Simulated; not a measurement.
# Si4GeCl12: single points with varied inputs

Aim: run Si4GeCl12 under a spread of inputs, and see what each costs and gives.

The runs use an electronic-structure code, Gaussian basis; the settings change from run to run.

### Step 1. The geometry

The structure was relaxed beforehand with PBE0-D4 in a triple-zeta def2 set.

SMILES `Cl[Si](Cl)(Cl)[Ge]([Si](Cl)(Cl)Cl)([Si](Cl)(Cl)Cl)[Si](Cl)(Cl)Cl`, 17 atoms, charge 0, spin multiplicity 1.

Atoms are counted from 1 here; the program's logs count them from 0.

Bond lengths: Cl1–Si2 2.034 Å, Si2–Cl3 2.034 Å, Si2–Cl4 2.034 Å, Si2–Ge5 2.371 Å, Ge5–Si6 2.371 Å, Ge5–Si10 2.371 Å, Ge5–Si14 2.371 Å, Si6–Cl7 2.034 Å, Si6–Cl8 2.034 Å, Si6–Cl9 2.034 Å, Si10–Cl11 2.034 Å, Si10–Cl12 2.034 Å, Si10–Cl13 2.034 Å, Si14–Cl15 2.034 Å, Si14–Cl16 2.034 Å, Si14–Cl17 2.034 Å. Angles: Cl1–Si2–Cl3 109.2°, Cl1–Si2–Cl4 109.2°, Cl1–Si2–Ge5 109.8°, Cl3–Si2–Cl4 109.2°, Cl3–Si2–Ge5 109.8°, Cl4–Si2–Ge5 109.8°, Si2–Ge5–Si6 109.5°, Si2–Ge5–Si10 109.5°, Si2–Ge5–Si14 109.5°, Si6–Ge5–Si10 109.5°, Si6–Ge5–Si14 109.5°, Si10–Ge5–Si14 109.4°, Ge5–Si6–Cl7 109.8°, Ge5–Si6–Cl8 109.7°, Ge5–Si6–Cl9 109.8°, Cl7–Si6–Cl8 109.2°, Cl7–Si6–Cl9 109.2°, Cl8–Si6–Cl9 109.2° and more.

### Step 2. B2GP-PLYP/def2-mTZVPP

This run has charge +1, multiplicity 2, density fitting with cc-pVTZ-jkfit.

File in.yaml:

```yaml
crystal:
  periodic: [false, false, false]
  atoms:
    - {symbol: Cl, position_ang: [-1.951988, 0.248254, 3.025194]}
    - {symbol: Si, position_ang: [-0.238037, 0.930378, 2.167770]}
    - {symbol: Cl, position_ang: [-0.316221, 2.959178, 2.041895]}
    - {symbol: Cl, position_ang: [1.346756, 0.393531, 3.324701]}
    - {symbol: Ge, position_ang: [-0.000649, -0.000405, 0.000150]}
    - {symbol: Si, position_ang: [-0.639728, -2.282913, 0.045768]}
    - {symbol: Cl, position_ang: [-2.668522, -2.430964, 0.040073]}
    - {symbol: Cl, position_ang: [0.089930, -3.166911, 1.726287]}
    - {symbol: Cl, position_ang: [0.103993, -3.238844, -1.588591]}
    - {symbol: Si, position_ang: [-1.383564, 1.178451, -1.522465]}
    - {symbol: Cl, position_ang: [-3.186709, 1.560564, -0.661860]}
    - {symbol: Cl, position_ang: [-1.667528, 0.064368, -3.200578]}
    - {symbol: Cl, position_ang: [-0.499554, 2.938609, -2.030966]}
    - {symbol: Si, position_ang: [2.260656, 0.173820, -0.690959]}
    - {symbol: Cl, position_ang: [3.008410, 1.986894, -0.150813]}
    - {symbol: Cl, position_ang: [2.378434, -0.021720, -2.712363]}
    - {symbol: Cl, position_ang: [3.364321, -1.292280, 0.186766]}
basis:
  gaussian: {orbitals: def2-mTZVPP, fitting: {mean_field: cc-pVTZ-jkfit}}
total_charge: 1
magnetization: {spin_polarized: true, initial_magnetization: 1}
hamiltonian: {xc: {name: B2GP-PLYP}}
```

Launch:

```console
> dft run in.yaml --threads 11 --pin off --events-out ev --progress --plain --max-ram 174080MiB --backend cuda --devices 0, --max-vram 75GiB
```

The log of the run:

```text
Functional definition: B2GP-PLYP
  name "B2GP-PLYP"
  cite "Karton, Tarnopolsky, Lamère, Schatz & Martin, J. Phys. Chem. A 112, 12868 (2008) doi:10.1021/jp801805p"
  cite "Becke, Phys. Rev. A 38, 3098 (1988) doi:10.1103/PhysRevA.38.3098"
  cite "Lee, Yang & Parr, Phys. Rev. B 37, 785 (1988) doi:10.1103/PhysRevB.37.785"
  parameter a = 0.65
  parameter c = 0.36
  exchange = (1 - a)*b88_x + a*exact_x
  correlation = (1 - c)*lyp_c + c*(mp2_os + mp2_ss)
2143 factors; integrals over basis functions are off by at most 2.6e-1 eV
mean field evaluation 1: about -238187.2165 eV, gradient 2.7e1 eV
mean field evaluation 2: about -238187.2150 eV, gradient 2.7e1 eV
mean field evaluation 4: about -238191.2121 eV, gradient 4.7e0 eV
mean field evaluation 8: about -238191.3608 eV, gradient 7.7e-2 eV
mean field evaluation 16: about -238191.3614 eV, gradient 1.3e-2 eV
mean field evaluation 32: about -238191.3721 eV, gradient 8.6e-6 eV
mean field evaluation 64: about -238191.3718 eV, gradient 1.9e-6 eV
mean field -238191.37214834 eV, -8753.3714745406 hartree, gradient 9.3e-6 eV, S^2 0.760688; 4 other end points of the search recorded, 0 dependent functions left out
89 core orbitals not correlated: weight in the atoms' cores, before any rotation towards them, 1.000 or more for the frozen orbitals, at most 0.000 for the correlated occupied ones
reference -238191.37238610 eV, -8753.3714832782 hartree; 57, 56 occupied and 322, 323 virtual orbitals, 2143 factors
second order -79.07567184 eV of doubles, -0.00000000 eV of singles
Total energy: -238219.83962796 eV, -8754.4176351208 hartree
```

Wall time 20 s (1 × H100 with 11 threads of AMD EPYC 7R13, shared host); peak host memory 2.4 GiB.

⟨S²⟩ 0.761.

### Step 3. wB97X/cc-pVTZ-DK

Options: the search for lower states set to full.

Changes to in.yaml since step 2:

```diff
@@ -21,5 +21,5 @@
 basis:
-  gaussian: {orbitals: def2-mTZVPP, fitting: {mean_field: cc-pVTZ-jkfit}}
-total_charge: 1
-magnetization: {spin_polarized: true, initial_magnetization: 1}
-hamiltonian: {xc: {name: B2GP-PLYP}}
+  gaussian: {orbitals: cc-pVTZ-DK}
+hamiltonian: {xc: {name: wB97X}}
+scf: {lower_state_search: full}
+output: {forces: true}
```

The command is unchanged.

The log of the run:

```text
Functional definition: wB97X
  name "wB97X"
  cite "Chai & Head-Gordon, J. Chem. Phys. 128, 084106 (2008) doi:10.1063/1.2834918"
  cite "Becke, J. Chem. Phys. 107, 8554 (1997) doi:10.1063/1.475007"
  parameter omega = 0.3/bohr
  parameter cx = 0.157706
  parameter cx1 = 0.726479
  parameter cx2 = 1.04760
  parameter cx3 = -5.70635
  parameter cx4 = 13.2794
  parameter css1 = -4.33879
  parameter css2 = 18.2308
  parameter css3 = -31.7430
  parameter css4 = 17.2901
  parameter cos1 = 2.37031
  parameter cos2 = -11.3995
  parameter cos3 = 6.58405
  parameter cos4 = -3.78132
  # The coefficients of nought are those of the uniform gas.
  exchange = spin_sum(e_x_unif_sr(omega)*poly(b97_u_x, 1 - cx, cx1, cx2, cx3, cx4)) + cx*exact_x_sr(omega)
      + exact_x_lr(omega)
  correlation = spin_sum(e_c_pw_same_spin*poly(b97_u_same, 1, css1, css2, css3, css4))
      + integral(e_c_pw_opposite_spin*poly(b97_u_opposite, 1, cos1, cos2, cos3, cos4))
4987 factors; their error is unknown
750 factors; integrals over basis functions are off by at most 1.6e-5 eV
mean field evaluation 1: about -239446.8068 eV, gradient 4.3e1 eV
mean field evaluation 2: about -239447.4637 eV, gradient 4.3e1 eV
mean field evaluation 4: about -239451.6981 eV, gradient 1.6e0 eV
mean field evaluation 8: about -239451.7100 eV, gradient 1.6e-1 eV
mean field evaluation 16: about -239452.4537 eV, gradient 2.1e-4 eV
mean field -239452.45372643 eV, -8799.7153677435 hartree, gradient 4.6e-5 eV, S^2 0.000000; 0 other end points of the search recorded, 0 dependent functions left out
the calculation of the forces begins
reference -239452.45367650 eV, -8799.7153659089 hartree; 146, 146 occupied and 441, 441 virtual orbitals, 4987 factors
Total energy: -239452.45367650 eV, -8799.7153659089 hartree
Relativity: scalar
Atom 0 at    -1.951988     0.248254     3.025194 Å, force    -0.109381    -0.035511     0.073477 eV/Å
Atom 1 at    -0.238037     0.930378     2.167770 Å, force     0.014250    -0.060190    -0.137551 eV/Å
Atom 2 at    -0.316221     2.959178     2.041895 Å, force    -0.007342     0.134678     0.010207 eV/Å
Atom 3 at     1.346756     0.393531     3.324701 Å, force     0.097686    -0.025015     0.089947 eV/Å
Atom 4 at    -0.000649    -0.000405     0.000150 Å, force     0.000038     0.000552    -0.000704 eV/Å
Atom 5 at    -0.639728    -2.282913     0.045768 Å, force     0.041627     0.145236    -0.002574 eV/Å
Atom 6 at    -2.668522    -2.430964     0.040073 Å, force    -0.131730    -0.028147    -0.003058 eV/Å
Atom 7 at     0.089930    -3.166911     1.726287 Å, force     0.037970    -0.075582     0.107661 eV/Å
Atom 8 at     0.103993    -3.238844    -1.588591 Å, force     0.043376    -0.079385    -0.100659 eV/Å
Atom 9 at    -1.383564     1.178451    -1.522465 Å, force     0.088933    -0.073749     0.097257 eV/Å
Atom 10 at    -3.186709     1.560564    -0.661860 Å, force    -0.123923     0.035428     0.042637 eV/Å
Atom 11 at    -1.667528     0.064368    -3.200578 Å, force    -0.031802    -0.061113    -0.116357 eV/Å
Atom 12 at    -0.499554     2.938609    -2.030966 Å, force     0.043745     0.120255    -0.047550 eV/Å
Atom 13 at     2.260656     0.173820    -0.690959 Å, force    -0.144716    -0.011885     0.042504 eV/Å
Atom 14 at     3.008410     1.986894    -0.150813 Å, force     0.065494     0.114488     0.029419 eV/Å
Atom 15 at     2.378434    -0.021720    -2.712363 Å, force     0.027432    -0.009136    -0.133328 eV/Å
Atom 16 at     3.364321    -1.292280     0.186766 Å, force     0.088343    -0.090924     0.048670 eV/Å
Dipole moment:    -0.000269    -0.000072     0.000344 e Å
```

Run time: 8.5 s. Hardware: 1 × H100 with 11 threads of AMD EPYC 7R13, shared host; peak host memory 3.3 GiB.

Largest force 0.151 eV/Å, dipole 0.00 D.

### Step 4. SPW92/def2-TZVP

This run has high accuracy.

Changes to in.yaml since step 3:

```diff
@@ -21,5 +21,4 @@
 basis:
-  gaussian: {orbitals: cc-pVTZ-DK}
-hamiltonian: {xc: {name: wB97X}}
-scf: {lower_state_search: full}
-output: {forces: true}
+  gaussian: {orbitals: def2-TZVP}
+hamiltonian: {xc: {name: SPW92}}
+accuracy: high
```

Launched as before.

The log of the run:

```text
Functional definition: SPW92
  name "SPW92"
  cite "Dirac, Proc. Camb. Phil. Soc. 26, 376 (1930) doi:10.1017/S0305004100016108"
  cite "Slater, Phys. Rev. 81, 385 (1951) doi:10.1103/PhysRev.81.385"
  cite "Perdew & Wang, Phys. Rev. B 45, 13244 (1992) doi:10.1103/PhysRevB.45.13244"
  exchange = slater_x
  correlation = pw_c
10647 factors; integrals over basis functions are off by at most 9.4e-8 eV
mean field evaluation 1: about -237627.2803 eV, gradient 4.5e1 eV
mean field evaluation 2: about -237624.9860 eV, gradient 5.6e1 eV
mean field evaluation 4: about -237631.0145 eV, gradient 3.5e0 eV
mean field evaluation 8: about -237631.0233 eV, gradient 4.3e-1 eV
mean field evaluation 16: about -237631.0236 eV, gradient 1.9e-4 eV
mean field -237631.02357198 eV, -8732.7790441772 hartree, gradient 5.7e-8 eV, S^2 0.000000; 0 other end points of the search recorded, 0 dependent functions left out
reference -237631.02357691 eV, -8732.7790443584 hartree; 146, 146 occupied and 494, 494 virtual orbitals, 10647 factors
Total energy: -237631.02357691 eV, -8732.7790443584 hartree
```

It took 11 s on 1 × H100 with 11 threads of AMD EPYC 7R13, shared host; peak host memory 2.8 GiB.

### Step 5. SVWN5/pcseg-2

This run has charge +1, multiplicity 2, restricted open-shell orbitals, atoms shaken by 0.03 Å, relativity set to none, high accuracy.

File in.yaml:

```yaml
crystal:
  periodic: [false, false, false]
  atoms:
    - {symbol: Cl, position_ang: [-1.962969, 0.245350, 2.962201]}
    - {symbol: Si, position_ang: [-0.208864, 0.938914, 2.219431]}
    - {symbol: Cl, position_ang: [-0.334541, 3.021743, 2.041778]}
    - {symbol: Cl, position_ang: [1.326865, 0.378008, 3.327643]}
    - {symbol: Ge, position_ang: [0.046163, 0.013700, -0.008619]}
    - {symbol: Si, position_ang: [-0.651769, -2.293583, 0.064457]}
    - {symbol: Cl, position_ang: [-2.636087, -2.443469, 0.027920]}
    - {symbol: Cl, position_ang: [0.057918, -3.144612, 1.687001]}
    - {symbol: Cl, position_ang: [0.091574, -3.233796, -1.541082]}
    - {symbol: Si, position_ang: [-1.386896, 1.192741, -1.539728]}
    - {symbol: Cl, position_ang: [-3.245229, 1.539247, -0.581271]}
    - {symbol: Cl, position_ang: [-1.643871, 0.081585, -3.155948]}
    - {symbol: Cl, position_ang: [-0.491112, 2.912040, -2.014888]}
    - {symbol: Si, position_ang: [2.263632, 0.132151, -0.708628]}
    - {symbol: Cl, position_ang: [2.986248, 1.979002, -0.146872]}
    - {symbol: Cl, position_ang: [2.340367, -0.040957, -2.710395]}
    - {symbol: Cl, position_ang: [3.390973, -1.260905, 0.156061]}
basis:
  gaussian: {orbitals: pcseg-2}
total_charge: 1
magnetization: {spin_polarized: false, initial_magnetization: 1}
hamiltonian: {xc: {name: SVWN5}, pseudopotentials: {relativity: none}}
accuracy: high
output: {forces: true}
```

Launched as before.

The log of the run:

```text
Functional definition: SVWN5
  name "SVWN5"
  cite "Dirac, Proc. Camb. Phil. Soc. 26, 376 (1930) doi:10.1017/S0305004100016108"
  cite "Slater, Phys. Rev. 81, 385 (1951) doi:10.1103/PhysRev.81.385"
  cite "Vosko, Wilk & Nusair, Can. J. Phys. 58, 1200 (1980) doi:10.1139/p80-159"
  exchange = slater_x
  correlation = vwn5_c
10156 factors; integrals over basis functions are off by at most 3.6e-8 eV
mean field evaluation 1: about -237623.3924 eV, gradient 5.3e1 eV
mean field evaluation 2: about -237623.3109 eV, gradient 5.3e1 eV
mean field evaluation 4: about -237623.3284 eV, gradient 4.2e1 eV
mean field evaluation 8: about -237629.7072 eV, gradient 8.3e0 eV
mean field evaluation 16: about -237629.9914 eV, gradient 1.8e0 eV
mean field evaluation 32: about -237530.0909 eV, gradient 2.0e2 eV
mean field evaluation 64: about -237630.0028 eV, gradient 2.1e0 eV
mean field evaluation 96: about -237629.9760 eV, gradient 4.4e-1 eV
mean field evaluation 128: about -237629.9811 eV, gradient 2.8e-1 eV
mean field evaluation 160: about -237629.9278 eV, gradient 1.5e0 eV
mean field -237630.03177901 eV, -8732.7425964579 hartree, gradient 1.5e-8 eV, S^2 0.750000; 22 other end points of the search recorded, 0 dependent functions left out
the calculation of the forces begins
reference -237630.03178428 eV, -8732.7425966517 hartree; 146, 145 occupied and 441, 442 virtual orbitals, 10156 factors
Total energy: -237630.03178428 eV, -8732.7425966517 hartree
Atom 0 at    -1.962969     0.245350     2.962201 Å, force     0.262672     0.050401    -0.223263 eV/Å
Atom 1 at    -0.208864     0.938914     2.219431 Å, force    -0.724081     0.911109     0.067626 eV/Å
Atom 2 at    -0.334541     3.021743     2.041778 Å, force     0.159494    -1.349593    -0.176668 eV/Å
Atom 3 at     1.326865     0.378008     3.327643 Å, force     0.502683    -0.130401     0.291449 eV/Å
Atom 4 at     0.046163     0.013700    -0.008619 Å, force    -0.449782     0.278797     0.130730 eV/Å
Atom 5 at    -0.651769    -2.293583     0.064457 Å, force    -0.736012    -0.180960    -0.390285 eV/Å
Atom 6 at    -2.636087    -2.443469     0.027920 Å, force    -0.454534     0.249074    -0.002435 eV/Å
Atom 7 at     0.057918    -3.144612     1.687001 Å, force     0.527724    -0.155067     0.948112 eV/Å
Atom 8 at     0.091574    -3.233796    -1.541082 Å, force     0.308515     0.285439    -0.331537 eV/Å
Atom 9 at    -1.386896     1.192741    -1.539728 Å, force    -1.279584     0.161370     0.640870 eV/Å
Atom 10 at    -3.245229     1.539247    -0.581271 Å, force     1.480522    -0.320453    -0.508276 eV/Å
Atom 11 at    -1.643871     0.081585    -3.155948 Å, force    -0.118898    -0.421842    -0.462401 eV/Å
Atom 12 at    -0.491112     2.912040    -2.014888 Å, force     0.166282     0.225147     0.135834 eV/Å
Atom 13 at     2.263632     0.132151    -0.708628 Å, force     0.900274     1.569620    -0.187970 eV/Å
Atom 14 at     2.986248     1.979002    -0.146872 Å, force    -0.385181    -0.611516    -0.176012 eV/Å
Atom 15 at     2.340367    -0.040957    -2.710395 Å, force    -0.167928    -0.065754    -0.057451 eV/Å
Atom 16 at     3.390973    -1.260905     0.156061 Å, force     0.007836    -0.495370     0.301679 eV/Å
Dipole moment:    -0.053454    -0.214001     0.087949 e Å
```

It took 29 s on 1 × H100 with 11 threads of AMD EPYC 7R13, shared host; peak host memory 2.7 GiB.

Largest force 1.819 eV/Å.

### Step 6. B3LYP5/pcseg-2

Options: charge -1, multiplicity 2, coordinates scaled by 1.05, high accuracy, the search for lower states set to light.

File in.yaml:

```yaml
crystal:
  periodic: [false, false, false]
  atoms:
    - {symbol: Cl, position_ang: [-2.049588, 0.260667, 3.176453]}
    - {symbol: Si, position_ang: [-0.249939, 0.976897, 2.276158]}
    - {symbol: Cl, position_ang: [-0.332032, 3.107137, 2.143990]}
    - {symbol: Cl, position_ang: [1.414094, 0.413208, 3.490936]}
    - {symbol: Ge, position_ang: [-0.000681, -0.000425, 0.000158]}
    - {symbol: Si, position_ang: [-0.671714, -2.397059, 0.048057]}
    - {symbol: Cl, position_ang: [-2.801948, -2.552513, 0.042077]}
    - {symbol: Cl, position_ang: [0.094427, -3.325256, 1.812602]}
    - {symbol: Cl, position_ang: [0.109192, -3.400786, -1.668021]}
    - {symbol: Si, position_ang: [-1.452742, 1.237374, -1.598589]}
    - {symbol: Cl, position_ang: [-3.346044, 1.638592, -0.694953]}
    - {symbol: Cl, position_ang: [-1.750905, 0.067586, -3.360607]}
    - {symbol: Cl, position_ang: [-0.524531, 3.085539, -2.132514]}
    - {symbol: Si, position_ang: [2.373689, 0.182511, -0.725507]}
    - {symbol: Cl, position_ang: [3.158830, 2.086239, -0.158354]}
    - {symbol: Cl, position_ang: [2.497355, -0.022806, -2.847981]}
    - {symbol: Cl, position_ang: [3.532537, -1.356894, 0.196105]}
basis:
  gaussian: {orbitals: pcseg-2}
total_charge: -1
magnetization: {spin_polarized: true, initial_magnetization: 1}
hamiltonian: {xc: {name: B3LYP5}}
accuracy: high
scf: {lower_state_search: light}
```

Same command.

The log of the run:

```text
Functional definition: B3LYP5
  name "B3LYP5"
  cite "Stephens, Devlin, Chabalowski & Frisch, J. Phys. Chem. 98, 11623 (1994) doi:10.1021/j100096a001"
  cite "Becke, Phys. Rev. A 38, 3098 (1988) doi:10.1103/PhysRevA.38.3098"
  cite "Lee, Yang & Parr, Phys. Rev. B 37, 785 (1988) doi:10.1103/PhysRevB.37.785"
  cite "Vosko, Wilk & Nusair, Can. J. Phys. 58, 1200 (1980) doi:10.1139/p80-159"
  parameter a0 = 0.2
  parameter ax = 0.72
  parameter ac = 0.81
  exchange = (1 - a0 - ax)*slater_x + ax*b88_x + a0*exact_x
  correlation = (1 - ac)*vwn5_c + ac*lyp_c
10031 factors; integrals over basis functions are off by at most 2.9e-8 eV
mean field evaluation 1: about -238304.1073 eV, gradient 2.4e1 eV
mean field evaluation 2: about -238300.6570 eV, gradient 3.6e1 eV
mean field evaluation 4: about -238306.7170 eV, gradient 1.5e0 eV
mean field evaluation 8: about -238307.1386 eV, gradient 2.9e-1 eV
mean field evaluation 16: about -238307.1389 eV, gradient 4.9e-4 eV
mean field evaluation 32: about -238307.1389 eV, gradient 1.4e-7 eV
mean field evaluation 64: about -238307.0008 eV, gradient 4.2e0 eV
mean field -238307.13890761 eV, -8757.6258244742 hartree, gradient 6.0e-8 eV, S^2 0.752145; 7 other end points of the search recorded, 0 dependent functions left out
reference -238307.13897463 eV, -8757.6258269374 hartree; 147, 146 occupied and 440, 441 virtual orbitals, 10031 factors
Total energy: -238307.13897463 eV, -8757.6258269374 hartree
```

Run time: 22 s. Hardware: 1 × H100 with 11 threads of AMD EPYC 7R13, shared host; peak host memory 2.7 GiB.

⟨S²⟩ 0.752.

(Continued in part 2 of 2.)
